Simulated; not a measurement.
**Ta2Ag: one candidate of a structure search**

Where does this trial cell of Ta2Ag go when cell and atoms are let free?

Program: an electronic-structure code. Level of theory: DFT PBE, scalar-relativistic, plane waves, PAW. These are calculated values, not measurements.

1 further run of the same task is left out (it didn't finish).

## Step 1: The structure to begin with

Symmetry: Fm-3m, No. 225, cubic system. Conventional cell: a = 6.601 Å, b = 6.601 Å, c = 6.601 Å, α = 90.00°, β = 90.00°, γ = 90.00°. Ta (site symmetry -43m) is surrounded by 4 Ag at 2.86 Å. Ag (site symmetry m-3m) has 8 Ta at 2.86 Å as nearest neighbours.

Structure file:

```
Ta Ag
1.0
     0.00000    3.30033    3.30033
     3.30033    0.00000    3.30033
     3.30033    3.30033    0.00000
Ta Ag
2 1
Cartesian
  4.9505 4.9505 4.9505
  1.6502 1.6502 1.6502
  0.0000 0.0000 0.0000
```

A structure generator made this guess: species swapped into a database cell of Ca2Ge (Fm-3m, No. 225), with Ta on the Ca sites and Ag on the Ge sites. Lengths come from tabulated atomic sizes and are only a guess.

## Step 2: A first look at the guess

The input, input.yaml:

```yaml
crystal:
  lattice:
    - [0.0, 3.30033185, 3.30033185]
    - [3.30033185, 0.0, 3.30033185]
    - [3.30033185, 3.30033185, 0.0]
  atoms:
    - { symbol: Ta, position: [0.75, 0.75, 0.75] }
    - { symbol: Ta, position: [0.25, 0.25, 0.25] }
    - { symbol: Ag, position: [0.0, 0.0, 0.0] }
basis:
  ecutwfc: 420
kpoints:
  mp_grid: { grid: [4, 4, 4] }
hamiltonian:
  xc: pbe
scf:
  occupations: { method: gaussian, width: 0.1 }
  lower_state_search: "off"
output:
  forces: true
  stress: true
  eigenvalues: true
```

Run with:

```
> dft run input.yaml --threads 1 --pin off --max-ram 2560MiB --backend cpu --events-out ev --progress --plain --runs-dir out
```

The program printed (excerpt; [...] marks lines left out):

```text
[...]
SCF converged after 6 iterations
Free energy (F): -27451.255984 eV
[...]
E sigma→0 (E₀):  -27451.245757 eV
Entropy (-TS):   -0.020454 eV (-6.818 meV/atom)
Fermi energy:    12.903943 eV
[...]
--- Forces (eV/Å), atoms counted from 1 ---
  atom   1  Ta     0.00000000    -0.00000000    -0.00000000
  atom   2  Ta    -0.00000000    -0.00000000    -0.00000000
  atom   3  Ag    -0.00000000    -0.00000000    -0.00000000
[...]
--- Stress (GPa, compression-positive) ---
      -15.698288       0.000000      -0.000000
        0.000000     -15.698288       0.000000
       -0.000000      -0.000000     -15.698288
  P = ⅓ Tr σ = -15.6983 GPa (-156.983 kbar)
--- Band table (eV; the first three rows and the last of 8) ---
  k-point 0: bands = ["-79.7592", "-55.5864", "-55.5655", "-43.1908", "-43.1908", "-43.1908", "-22.0466", "-22.0466", "-22.0466", "-21.8946", "-21.8946", "-21.8946", "5.9613", "7.6866", "7.6866", "7.7370", "7.7370", "7.7370", "11.1770", "11.1770", "11.1770", "12.2338", "12.2338", [...]
[...]
```

Wall time 1.3 s (1 thread of Arm Neoverse V1, shared host); peak memory 0.31 GiB.

The probe gives pressure -15.7 GPa, largest force 0.00 eV/Å, gap on this mesh none (metal). A cheap, loose relaxation comes first.

## Step 3: Coarse relaxation

Edit input.yaml of step 2 so:

```diff
@@ -22 +22,6 @@
   eigenvalues: true
+relax:
+  adjacent_minimum: "off"
+  f_tol: 0.04
+  max_steps: 70
+  cell: { stress_tol: 0.4 }
```

Run with:

```
> dft run input.yaml --threads 1 --pin off --max-ram 2560MiB --backend cpu --events-out ev --progress --plain --runs-dir out
```

The program printed:

```text
Warning: RAYON_NUM_THREADS=1 ignored (pool sized by the plan → 1); use --threads N
Engine: dft, aarch64-unknown-linux-gnu
Pseudopotentials: kind: paw
Pseudopotential: Ta, paw, valence charge 13, recommended cutoff 420 eV (normal), Ta.paw
Pseudopotential: Ag, paw, valence charge 19, recommended cutoff 420 eV (normal), Ag.paw
Functional definition: PBE
  parameter kappa = 0.804
  parameter beta = 0.06672455060314922
  exchange = pbe_x(kappa = kappa, mu = beta*pi^2/3)
  correlation = pbe_c(beta = beta)
Crystal: 3 atoms, lattice volume = 71.896 Å³
Basis set: ecut = 420 eV, 1411 PW (Γ), exchange–correlation on 64×64×64 points (8 copies of the dense FFT grid, shifted against one another)
Bands: 27, of which v1, the nominal top of the filled ones, is band 23 counted from 1 (22 counted from 0)
Symmetry: 48 space group operations
Space group: Fm-3m (ITA 225), of the structure as read, at distance tolerance 4.2e-5 Å
k-points: 8 of 64
Non-local potential: Ta, projectors of the file, l = 0: 3, l = 1: 2, l = 2: 2, l = 3: 1
Non-local potential: Ag, projectors of the file, l = 0: 3, l = 1: 2, l = 2: 2, l = 3: 1
PAW form: soft (Blöchl's): semilocal exchange-correlation on the pseudo side does not see the compensation charge
PAW one-centre angular grid: Ta, 590 points (default); XC on 64 Gauss nodes
PAW one-centre angular grid: Ag, 590 points (default); XC on 64 Gauss nodes
Initial density: superposition of atomic densities (neutral atoms: chi_scale 0, normalization atom), corrected by the library's trained network
Initial wavefunctions: pseudopotential atomic-orbital guess
Functional: x = pbe(κ = 0.804, μ = 0.2195149727645171), c = pbe(β = 0.06672455060314922)
SCF iter   1: F=—  HF=-27451.258874 eV  |F-HF|=—  |Δ(HF+E_count)|=         —  Δρ=4.19e-3  dr2=2.55e-2  ethr=1.77e-3  ⟨swp⟩=4.6  Hψ=759  notcnv=0
preconditioner: auto → none  [insulator: Δε(μ)=0.335 eV  Ē_g=4.710 eV  σ=0.100 eV  W_gap=0.63  n_scr=14 (ndim 8)  ℏωp=20.1 eV  f_vac=0.000  D(μ)=4.07/eV (n_scr^D=50)  ε∞_Penn≈19.2]
SCF iter   2: F=—  HF=-27451.255723 eV  |F-HF|=—  |Δ(HF+E_count)|=   3.15e-3  Δρ=1.54e-3  dr2=1.25e-3  ethr=5.66e-5  ⟨swp⟩=2.1  Hψ=337  notcnv=0
SCF iter   3: F=—  HF=-27451.255926 eV  |F-HF|=—  |Δ(HF+E_count)|=   2.02e-4  Δρ=5.50e-4  dr2=1.77e-4  ethr=2.77e-6  ⟨swp⟩=2.0  Hψ=363  notcnv=0
SCF iter   4: F=—  HF=-27451.255980 eV  |F-HF|=—  |Δ(HF+E_count)|=   5.43e-5  Δρ=1.52e-4  dr2=8.04e-6  ethr=3.94e-7  ⟨swp⟩=2.0  Hψ=293  notcnv=0
SCF iter   5: F=—  HF=-27451.255983 eV  |F-HF|=—  |Δ(HF+E_count)|=   3.47e-6  Δρ=2.81e-5  dr2=2.76e-7  ethr=1.79e-8  ⟨swp⟩=2.0  Hψ=295  notcnv=0
SCF iter   6: F=-27451.255984 eV  HF=-27451.255984 eV  |F-HF|=1.95e-9  |Δ(HF+E_count)|=   4.33e-7  Δρ=3.27e-6  dr2=2.72e-9  ethr=2.22e-10  ⟨swp⟩=6.1  Hψ=906  notcnv=0
SCF 1 converged in 6 iterations: F = -27451.255984 eV  dr2 = 2.72e-9
relax step   1: F+E_penalty+E_count = -27451.25598375 eV  Δ(F+E_penalty+E_count) = +0.000e0 eV  max|allowed force component| = 3.084e-18 eV/Å  Δτ_max = 0.0000 Å  P = -15.698 GPa  Ω = 71.896 Å³  (6 SCF iters, dr2 threshold 1.00e-7 eV, accepted)
Crystal: 3 atoms, lattice volume = 61.885 Å³
Basis set: ecut = 420 eV, 1243 PW (Γ), exchange–correlation on 64×64×64 points (8 copies of the dense FFT grid, shifted against one another)
Initial density: handed on by an earlier stage of this run
Initial wavefunctions: those handed on with the density
iter 1 solved again at ethr=1.55e-3 eV; its pass at ethr=3.10e-3 eV (dr2=6.97e-1 eV) is discarded
SCF iter   1: F=—  HF=-27451.951851 eV  |F-HF|=—  |Δ(HF+E_count)|=         —  Δρ=2.66e-2  dr2=6.99e-1  ethr=1.55e-3  ⟨swp⟩=1.0  Hψ=1085  notcnv=0
preconditioner: auto → none  [insulator: Δε(μ)=0.453 eV  Ē_g=5.143 eV  σ=0.100 eV  W_gap=0.68  n_scr=14 (ndim 8)  ℏωp=21.6 eV  f_vac=0.000  D(μ)=4.59/eV (n_scr^D=58)  ε∞_Penn≈18.7]
SCF iter   2: F=—  HF=-27451.816944 eV  |F-HF|=—  |Δ(HF+E_count)|=   1.35e-1  Δρ=5.75e-3  dr2=1.72e-2  ethr=1.55e-3  ⟨swp⟩=2.0  Hψ=330  notcnv=0
SCF iter   3: F=—  HF=-27451.811295 eV  |F-HF|=—  |Δ(HF+E_count)|=   5.65e-3  Δρ=1.86e-3  dr2=1.96e-3  ethr=3.82e-5  ⟨swp⟩=2.2  Hψ=397  notcnv=0
SCF iter   4: F=—  HF=-27451.810873 eV  |F-HF|=—  |Δ(HF+E_count)|=   4.22e-4  Δρ=3.21e-4  dr2=3.00e-5  ethr=4.35e-6  ⟨swp⟩=2.0  Hψ=284  notcnv=0
SCF iter   5: F=—  HF=-27451.810903 eV  |F-HF|=—  |Δ(HF+E_count)|=   2.94e-5  Δρ=6.26e-5  dr2=1.35e-6  ethr=6.67e-8  ⟨swp⟩=2.1  Hψ=392  notcnv=0
SCF iter   6: F=-27451.810903 eV  HF=-27451.810903 eV  |F-HF|=3.62e-9  |Δ(HF+E_count)|=   6.53e-7  Δρ=9.17e-6  dr2=3.13e-8  ethr=6.67e-10  ⟨swp⟩=6.6  Hψ=899  notcnv=0
SCF 2 converged in 6 iterations: F = -27451.810903 eV  dr2 = 3.13e-8
relax step   2: F+E_penalty+E_count = -27451.81090343 eV  Δ(F+E_penalty+E_count) = -5.549e-1 eV  max|allowed force component| = 3.797e-17 eV/Å  Δτ_max = 0.0000 Å  P = +0.426 GPa  Ω = 61.885 Å³  energy of the carried Pulay correction = +2.688e-3 eV  (6 SCF iters, dr2 threshold 3.00e-7 eV, accepted)
Crystal: 3 atoms, lattice volume = 62.113 Å³
iter 1 solved again at ethr=7.64e-7 eV; its pass at ethr=3.10e-3 eV (dr2=3.44e-4 eV) is discarded
SCF iter   1: F=—  HF=-27451.811146 eV  |F-HF|=—  |Δ(HF+E_count)|=         —  Δρ=6.50e-4  dr2=4.43e-4  ethr=7.64e-7  ⟨swp⟩=2.0  Hψ=1024  notcnv=0
preconditioner: auto → none  [insulator: Δε(μ)=0.430 eV  Ē_g=5.493 eV  σ=0.100 eV  W_gap=0.63  n_scr=14 (ndim 8)  ℏωp=21.6 eV  f_vac=0.000  D(μ)=4.14/eV (n_scr^D=58)  ε∞_Penn≈16.4]
SCF iter   2: F=—  HF=-27451.811049 eV  |F-HF|=—  |Δ(HF+E_count)|=   9.72e-5  Δρ=2.15e-4  dr2=1.26e-5  ethr=7.64e-7  ⟨swp⟩=2.0  Hψ=298  notcnv=0
SCF iter   3: F=—  HF=-27451.811050 eV  |F-HF|=—  |Δ(HF+E_count)|=   1.05e-6  Δρ=5.66e-5  dr2=1.49e-6  ethr=2.79e-8  ⟨swp⟩=2.0  Hψ=383  notcnv=0
iter 4 did not close the SCF: its close was put off for the readings that it lacked (scf_convergence_deferred on its scf_iter line)
SCF iter   4: F=-27451.811050 eV  HF=-27451.811050 eV  |F-HF|=2.69e-8  |Δ(HF+E_count)|=   2.67e-7  Δρ=1.83e-5  dr2=1.07e-7  ethr=3.31e-9  ⟨swp⟩=2.0  Hψ=262  notcnv=0
iter 5 did not close the SCF: its close was put off for the readings that it lacked (scf_convergence_deferred on its scf_iter line)
SCF iter   5: F=-27451.811050 eV  HF=-27451.811050 eV  |F-HF|=8.29e-10  |Δ(HF+E_count)|=   4.35e-9  Δρ=2.75e-6  dr2=1.72e-9  ethr=2.37e-10  ⟨swp⟩=2.1  Hψ=392  notcnv=0
SCF iter   6: F=-27451.811050 eV  HF=-27451.811050 eV  |F-HF|=2.18e-11  |Δ(HF+E_count)|=   1.25e-9  Δρ=3.39e-7  dr2=2.49e-11  ethr=3.82e-12  ⟨swp⟩=1.0  Hψ=641  notcnv=0
SCF 3 converged in 6 iterations: F = -27451.811050 eV  dr2 = 2.49e-11
relax step   3: F+E_penalty+E_count = -27451.81104987 eV  Δ(F+E_penalty+E_count) = -1.464e-4 eV  max|allowed force component| = 4.183e-17 eV/Å  Δτ_max = 0.0000 Å  P = -0.125 GPa  Ω = 62.113 Å³  energy of the carried Pulay correction = +2.623e-3 eV  (6 SCF iters, dr2 threshold 3.00e-7 eV, accepted)
Basis set: ecut = 420 eV, 1243 PW (Γ), exchange–correlation on 60×60×60 points (8 copies of the dense FFT grid, shifted against one another)
Initial wavefunctions: pseudopotential atomic-orbital guess (no wavefunctions were taken with the density)
iter 1 solved again at ethr=1.22e-7 eV; its pass at ethr=3.10e-3 eV (dr2=5.51e-5 eV) is discarded
SCF iter   1: F=—  HF=-27451.808974 eV  |F-HF|=—  |Δ(HF+E_count)|=         —  Δρ=2.61e-4  dr2=6.79e-6  ethr=1.22e-7  ⟨swp⟩=3.5  Hψ=1349  notcnv=0
preconditioner: auto → none  [insulator: Δε(μ)=0.430 eV  Ē_g=5.483 eV  σ=0.100 eV  W_gap=0.63  n_scr=14 (ndim 8)  ℏωp=21.6 eV  f_vac=0.000  D(μ)=4.15/eV (n_scr^D=58)  ε∞_Penn≈16.5]
SCF iter   2: F=—  HF=-27451.808958 eV  |F-HF|=—  |Δ(HF+E_count)|=   1.62e-5  Δρ=1.20e-4  dr2=1.51e-6  ethr=1.51e-8  ⟨swp⟩=2.0  Hψ=370  notcnv=0
SCF iter   3: F=—  HF=-27451.808974 eV  |F-HF|=—  |Δ(HF+E_count)|=   1.62e-5  Δρ=3.32e-5  dr2=2.57e-7  ethr=3.35e-9  ⟨swp⟩=2.0  Hψ=276  notcnv=0
SCF iter   4: F=—  HF=-27451.808974 eV  |F-HF|=—  |Δ(HF+E_count)|=   6.38e-8  Δρ=5.33e-6  dr2=3.70e-9  ethr=5.71e-10  ⟨swp⟩=2.0  Hψ=390  notcnv=0
iter 5 did not close the SCF: its close was put off for the readings that it lacked (scf_convergence_deferred on its scf_iter line)
SCF iter   5: F=-27451.808974 eV  HF=-27451.808974 eV  |F-HF|=4.37e-11  |Δ(HF+E_count)|=   7.00e-9  Δρ=5.22e-7  dr2=5.17e-11  ethr=8.22e-12  ⟨swp⟩=2.2  Hψ=342  notcnv=0
SCF iter   6: F=-27451.808974 eV  HF=-27451.808974 eV  |F-HF|=3.64e-12  |Δ(HF+E_count)|=  5.46e-11  Δρ=4.35e-8  dr2=1.44e-12  ethr=1.00e-12  ⟨swp⟩=2.1  Hψ=627  notcnv=0
SCF 4 converged in 6 iterations: F = -27451.808974 eV  dr2 = 1.44e-12
relax step   4: F+E_penalty+E_count = -27451.80897387 eV  Δ(F+E_penalty+E_count) = +2.076e-3 eV  max|allowed force component| = 3.643e-17 eV/Å  Δτ_max = 0.0000 Å  P = -0.142 GPa  Ω = 62.113 Å³  stress off target by 1.42e-1 GPa  SCF on the basis re-selected at this cell (its energy is not comparable with the rows above)  (6 SCF iters)
basis re-selected at this cell: Δ(F+E_penalty+E_count) = +2.076e-3 eV, ΔP = -0.016 GPa vs the last step (what re-selecting the basis moved, of the pressure what is left beyond the Pulay correction that the steps carried, after the strain that the cell walked since its last selection, with what the two solves' SCF thresholds leave and, on support functions, any second-order correction that the steps lacked; it is no measure of the basis error at this ecutwfc). The dense FFT grid was sized anew with the basis: this SCF ran on 30×30×30 points, the steps before it on 32×32×32, so part of this shift can come from that change (see relax.cell in the input reference). This SCF's stress stands 1.42e-1 GPa from its target on what of the cell is left free (relax.cell.stress_tol is 4.00e-1 GPa) and its largest allowed force component is 3.64e-17 eV/Å (relax.f_tol is 4.00e-2 eV/Å): within both
SCF converged after 6 iterations
Free energy (F): -27451.808974 eV
Harris-Foulkes:  -27451.808974 eV  (|F-HF|=3.64e-12)
Internal energy: -27451.788232 eV  (E = F + TS)
E sigma→0 (E₀):  -27451.798603 eV
Entropy (-TS):   -0.020742 eV (-6.914 meV/atom)
Fermi energy:    15.519748 eV
--- Per-component energies (eV) ---
  E_band       = -595.458863
  E_kinetic    = 1252.611625
  E_local      = -4314.431529  (includes V_loc(G=0)·N_el)
  E_nonlocal   = 102.804444
  E_hartree    = 1816.583094
  E_xc         = -620.146073
  E_vxc        = -640.947453  (∫ρ·V_xc dr)
  E_paw        = -20689.589232  (= ΣΔE_a)
  E_vpaw       = -628.662649  (= ΣTr[D̂ρ^β])
  E_aug_tail   = 0.000566  (compensation charges beyond the density's cutoff)
  E_ewald      = -4999.621127
  E_smearing   = -0.020742  (= −TS)
  E_closure    = 0.000000  (closes the sum)
  Σ components = -27451.808974   (vs F -27451.808974, Δ=0.00e0)
--- Forces (eV/Å), atoms counted from 1 ---
  atom   1  Ta    -0.00000000    -0.00000000    -0.00000000
  atom   2  Ta    -0.00000000     0.00000000     0.00000000
  atom   3  Ag     0.00000000    -0.00000000    -0.00000000
  max |Σ_I F_I| component: 1.85e-17 eV/Å
--- Stress (GPa, compression-positive) ---
       -0.141552      -0.000000       0.000000
       -0.000000      -0.141552       0.000000
       -0.000000      -0.000000      -0.141552
  P = ⅓ Tr σ = -0.1416 GPa (-1.416 kbar)
--- Band table (eV; the first three rows and the last of 8) ---
  k-point 0: bands = ["-77.6354", "-52.5983", "-52.5553", "-41.0773", "-41.0773", "-41.0773", "-19.1704", "-19.1704", "-19.1704", "-18.9098", "-18.9098", "-18.9098", "7.8712", "9.5710", "9.5710", "9.7728", "9.7728", "9.7728", "13.3612", "13.3612", "13.3612", "14.8040", "14.8040", "19.1609", "19.1609", "19.1609", "20.5986"]
  k-point 1: bands = ["-77.6354", "-52.5921", "-52.5616", "-41.0774", "-41.0774", "-41.0768", "-19.1340", "-19.1334", "-19.1334", "-18.9573", "-18.9493", "-18.9493", "8.7368", "9.6731", "9.7066", "9.7066", "9.7233", "9.7233", "13.0763", "13.8815", "13.8815", "15.1035", "15.1035", "17.6497", "18.1680", "18.1680", "18.7892"]
  k-point 2: bands = ["-77.6354", "-52.5771", "-52.5768", "-41.0775", "-41.0775", "-41.0763", "-19.0553", "-19.0469", "-19.0457", "-19.0457", "-19.0394", "-19.0394", "9.2782", "9.6534", "9.6534", "9.8718", "9.8718", "10.8400", "11.9164", "14.6160", "14.6160", "16.0879", "16.0879", "16.2933", "16.4533", "16.4533", "17.4904"]
  k-point 7: bands = ["-77.6354", "-52.5770", "-52.5770", "-41.0778", "-41.0767", "-41.0767", "-19.2241", "-19.2143", "-19.0436", "-19.0436", "-18.8746", "-18.8700", "9.2915", "9.2915", "9.6821", "9.7262", "10.0599", "11.7131", "12.9881", "12.9881", "14.6523", "15.2511", "15.2511", "16.3365", "17.3639", "17.3639", "17.7270"]
--- Relaxed structure (3 steps of the walk, 3 accepted, 1 SCFs on fresh bases) ---
  F+E_penalty+E_count = -27451.80897387 eV   max|allowed force component| = 3.643e-17 eV/Å   (the final SCF, on the basis selected at the relaxed cell)
  cell:  # Å, volume = 62.1133 Å³
    - [2.2738097696796574e-33, 3.1432927503554757, 3.1432927503554757]
    - [3.1432927503554757, 1.2037816427715836e-33, 3.1432927503554757]
    - [3.1432927503554757, 3.1432927503554757, -3.566760423026913e-34]
  atoms:
    - { symbol: Ta, position: [0.7500000000000001, 0.7500000000000001, 0.7500000000000001] }
    - { symbol: Ta, position: [0.25, 0.25, 0.25] }
    - { symbol: Ag, position: [-9.95794507891165e-34, 1.345624443362545e-33, 8.54059182167313e-34] }
```

Wall time 5.2 s (1 thread of Arm Neoverse V1, shared host); peak memory 0.32 GiB.

Step by step:

```csv
step,energy from step 1 (eV/cell),largest force component (eV/Å),pressure (GPa),volume (Å³)
1,0.0000,0.0000,-15.70,71.90
2,-0.5549,0.0000,0.43,61.89
3,-0.5551,0.0000,-0.13,62.11
4,-0.5530,0.0000,-0.14,62.11
```

Step 1 is the start. Step 4 repeats the geometry before it on a plane-wave basis chosen anew for that cell, so its energy need not be comparable with the rows above.

Lengths and angles in the start's conventional setting:

|  | before | after | change |
| --- | --- | --- | --- |
| a (Å) | 6.601 | 6.287 | -4.8 % |
| b (Å) | 6.601 | 6.287 | -4.8 % |
| c (Å) | 6.601 | 6.287 | -4.8 % |
| volume (Å³/atom) | 23.97 | 20.70 | -13.6 % |
| shortest distance (Å) | 2.858 | 2.722 | -4.8 % |
| space group (0.01 Å) | Fm-3m | Fm-3m | same |

The run keeps the 48 symmetry operations of the start, so it could not have lowered the symmetry.

## Step 4: Coarse relaxation, continued

The end of the coarse run is made exact in the group found at a tolerance of 0.06 Å and reduced to its primitive cell.

Edit input.yaml of step 3 so:

```diff
@@ -2,5 +2,5 @@
   lattice:
-    - [0.0, 3.30033185, 3.30033185]
-    - [3.30033185, 0.0, 3.30033185]
-    - [3.30033185, 3.30033185, 0.0]
+    - [0.0, 3.1432927504, 3.1432927504]
+    - [3.1432927504, 0.0, 3.1432927504]
+    - [3.1432927504, 3.1432927504, 0.0]
   atoms:
@@ -12,3 +12,3 @@
 kpoints:
-  mp_grid: { grid: [4, 4, 4] }
+  mp_grid: { grid: [6, 6, 6] }
 hamiltonian:
```

Run with:

```
> dft run input.yaml --threads 1 --pin off --max-ram 2560MiB --backend cpu --events-out ev --progress --plain --runs-dir out
```

The program printed (excerpt; [...] marks lines left out):

```text
Warning: RAYON_NUM_THREADS=1 ignored (pool sized by the plan → 1); use --threads N
[...]
[... 4 set-up lines as earlier in the session ...]
[...]
Crystal: 3 atoms, lattice volume = 62.113 Å³
Basis set: ecut = 420 eV, 1243 PW (Γ), exchange–correlation on 60×60×60 points (8 copies of the dense FFT grid, shifted against one another)
Bands: 27, of which v1, the nominal top of the filled ones, is band 23 counted from 1 (22 counted from 0)
[... 1 set-up line as earlier in the session ...]
Space group: Fm-3m (ITA 225), of the structure as read, at distance tolerance 4.0e-5 Å
k-points: 16 of 216
[...]
SCF iter   1: F=—  HF=-27451.720015 eV  |F-HF|=—  |Δ(HF+E_count)|=         —  Δρ=4.29e-3  dr2=1.23e-2  ethr=1.77e-3  ⟨swp⟩=5.0  Hψ=1532  notcnv=0
[...]
Fermi energy:    15.485522 eV
[...]
--- Forces (eV/Å), atoms counted from 1 ---
  atom   1  Ta    -0.00000000    -0.00000000    -0.00000000
  atom   2  Ta    -0.00000000     0.00000000     0.00000000
  atom   3  Ag    -0.00000000     0.00000000     0.00000000
[...]
--- Stress (GPa, compression-positive) ---
        0.063808       0.000000       0.000000
       -0.000000       0.063808       0.000000
        0.000000      -0.000000       0.063808
  P = ⅓ Tr σ = 0.0638 GPa (0.638 kbar)
--- Band table (eV; the first three rows and the last of 16) ---
[... band rows left out ...]
[...]
--- Relaxed structure (1 steps of the walk, 1 accepted, 1 SCFs on fresh bases) ---
  F+E_penalty+E_count = -27451.72110222 eV   max|allowed force component| = 7.710e-18 eV/Å   (the final SCF, on the basis selected at the relaxed cell)
  cell:  # Å, volume = 62.1133 Å³
    - [0.0, 3.1432927504, 3.1432927504]
    - [3.1432927504, 0.0, 3.1432927504]
    - [3.1432927504, 3.1432927504, 0.0]
  atoms:
    - { symbol: Ta, position: [0.75, 0.75, 0.75] }
    - { symbol: Ta, position: [0.25, 0.25, 0.25] }
    - { symbol: Ag, position: [0.0, 0.0, 0.0] }
```

It took 4 s on 1 thread of Arm Neoverse V1, shared host; peak memory 0.33 GiB.

The steps of the relaxation:

```
step  E - E(step 1) (eV/cell)  largest force component (eV/Å)  pressure (GPa)  volume (Å³)
   1                   0.0000                          0.0000            0.06        62.11
   2                   0.0000                          0.0000            0.06        62.11
```

Step 1 is the start. Step 2 repeats the geometry before it on a plane-wave basis chosen anew for that cell, so its energy need not be comparable with the rows above.

Lengths and angles in the start's conventional setting:

|  | before | after | change |
| --- | --- | --- | --- |
| a (Å) | 6.287 | 6.287 | 0.0 % |
| b (Å) | 6.287 | 6.287 | 0.0 % |
| c (Å) | 6.287 | 6.287 | 0.0 % |
| volume (Å³/atom) | 20.70 | 20.70 | 0.0 % |
| shortest distance (Å) | 2.722 | 2.722 | 0.0 % |
| space group (0.01 Å) | Fm-3m | Fm-3m | same |

Forces and stress were held to the start's 48 operations: a distortion of lower symmetry was not tested.

(Part 1 of 2 ends here.)
